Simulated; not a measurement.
This script for a scan of the energy under strain of ScZn3, space group Fm-3m with the program's Python interface holds a mistake.

`strain_sczn3.py`
```python
# -*- coding: utf-8 -*-
"""A tetragonal strain scan of ScZn3."""

import dft as az
import numpy as np

VECTORS = np.array([
    [0.0, 3.15639, 3.15639],
    [3.15639, 0.0, 3.15639],
    [3.15639, 3.15639, 0.0],
])
SITES = [
    ("Sc", (0.0, 0.0, 0.0)),
    ("Zn", (0.25, 0.25, 0.25)),
    ("Zn", (0.75, 0.75, 0.75)),
    ("Zn", (0.5, 0.5, 0.5)),
]


def make_crystal(cell):
    crystal = az.Crystal(lattice=az.Lattice.of(cell))
    for symbol, position in SITES:
        crystal = crystal.atom(symbol, position)
    return crystal

# clamped ions: the fractional positions stay as typed
values = np.linspace(-0.01, 0.01, 7)
energies = []
for d in values:
    strain = np.diag([d, d, (1 + d) ** -2 - 1])
    cell = VECTORS @ (np.eye(3) + strain)
    calculation = (
        make_crystal(cell).calculation()
        .basis(530)
        .scf(tolerance=1e-10)
        .functional("r2scan")
        .pseudopotentials("paw")
        .occupations("cold")  # smearing steadies the SCF of a metal
        .kpoints(10, 10, 10)  # sampling of the Brillouin zone
    )
    rep = calculation.run(threads=1).report
    energies.append(rep["free_energy_ev"] / len(SITES))
    print(f"d = {d:+.4f}  F = {energies[-1]:.5f} eV/atom")
energies = np.array(energies)

for value, e in zip(values, energies):
    print(f"strain {value:7.3f}   E - Emin = {1000 * (e - energies.min()):9.3f} meV/atom")
np.savetxt("strain.csv", np.column_stack([values, energies]), fmt="%.6f", delimiter=",", header="strain,energy_eV_per_atom")
curvature = 2 * np.polyfit(values, energies, 3)[1]
volume = abs(np.linalg.det(VECTORS)) / len(SITES)
print(f"d2E/dd2 over the volume: {curvature / volume * 16.021766:.1f} GPa")
```

```console
$ python strain_sczn3.py
d = -0.0100  F = -3029.71774 eV/atom
d = -0.0067  F = -3029.71837 eV/atom
d = -0.0033  F = -3029.71870 eV/atom
d = +0.0000  F = -3029.71880 eV/atom
d = +0.0033  F = -3029.71870 eV/atom
d = +0.0067  F = -3029.71836 eV/atom
d = +0.0100  F = -3029.71767 eV/atom
strain  -0.010   E - Emin =     1.058 meV/atom
strain  -0.007   E - Emin =     0.425 meV/atom
strain  -0.003   E - Emin =     0.097 meV/atom
strain   0.000   E - Emin =     0.000 meV/atom
strain   0.003   E - Emin =     0.098 meV/atom
strain   0.007   E - Emin =     0.439 meV/atom
strain   0.010   E - Emin =     1.122 meV/atom
d2E/dd2 over the volume: 22.5 GPa
```

No error stopped it. What is wrong with the input all the same?

The fault: 1 eV per cubic angstrom is 160.21766 GPa, and another factor was typed. Mended:

```diff
--- before
+++ after
@@ -50,3 +50,3 @@
 volume = abs(np.linalg.det(VECTORS)) / len(SITES)
-print(f"d2E/dd2 over the volume: {curvature / volume * 16.021766:.1f} GPa")
+print(f"d2E/dd2 over the volume: {curvature / volume * 160.21766:.1f} GPa")
```

With that change:

```console
$ python strain_sczn3.py
d = -0.0100  F = -3029.71774 eV/atom
d = -0.0067  F = -3029.71837 eV/atom
d = -0.0033  F = -3029.71870 eV/atom
d = +0.0000  F = -3029.71880 eV/atom
d = +0.0033  F = -3029.71870 eV/atom
d = +0.0067  F = -3029.71836 eV/atom
d = +0.0100  F = -3029.71767 eV/atom
strain  -0.010   E - Emin =     1.058 meV/atom
strain  -0.007   E - Emin =     0.425 meV/atom
strain  -0.003   E - Emin =     0.097 meV/atom
strain   0.000   E - Emin =     0.000 meV/atom
strain   0.003   E - Emin =     0.098 meV/atom
strain   0.007   E - Emin =     0.439 meV/atom
strain   0.010   E - Emin =     1.122 meV/atom
d2E/dd2 over the volume: 225.2 GPa
```

File `strain.csv` afterwards:
```csv
# strain,energy_eV_per_atom
-0.010000,-3029.717737
-0.006667,-3029.718370
-0.003333,-3029.718699
0.000000,-3029.718796
0.003333,-3029.718697
0.006667,-3029.718357
0.010000,-3029.717674
```

What to keep in mind:
- Total energies depend on the potentials; only differences at equal settings carry meaning.
- The run is spin-unpolarised.
- The curvature belongs to this strain pattern and to the cell's stress; it equals a single elastic constant only for simple patterns.
- In a metal a curvature from energy changes of a few meV or less hangs on mesh and smearing, in size and even in sign.
- This cell is a computed structure, which may not be the phase found in nature.
- The ions keep their fractional positions (clamped ions).
- Timing: 3.4 min on 1 thread of Arm Neoverse V1, with other jobs on the host, peak memory 0.69 GiB.
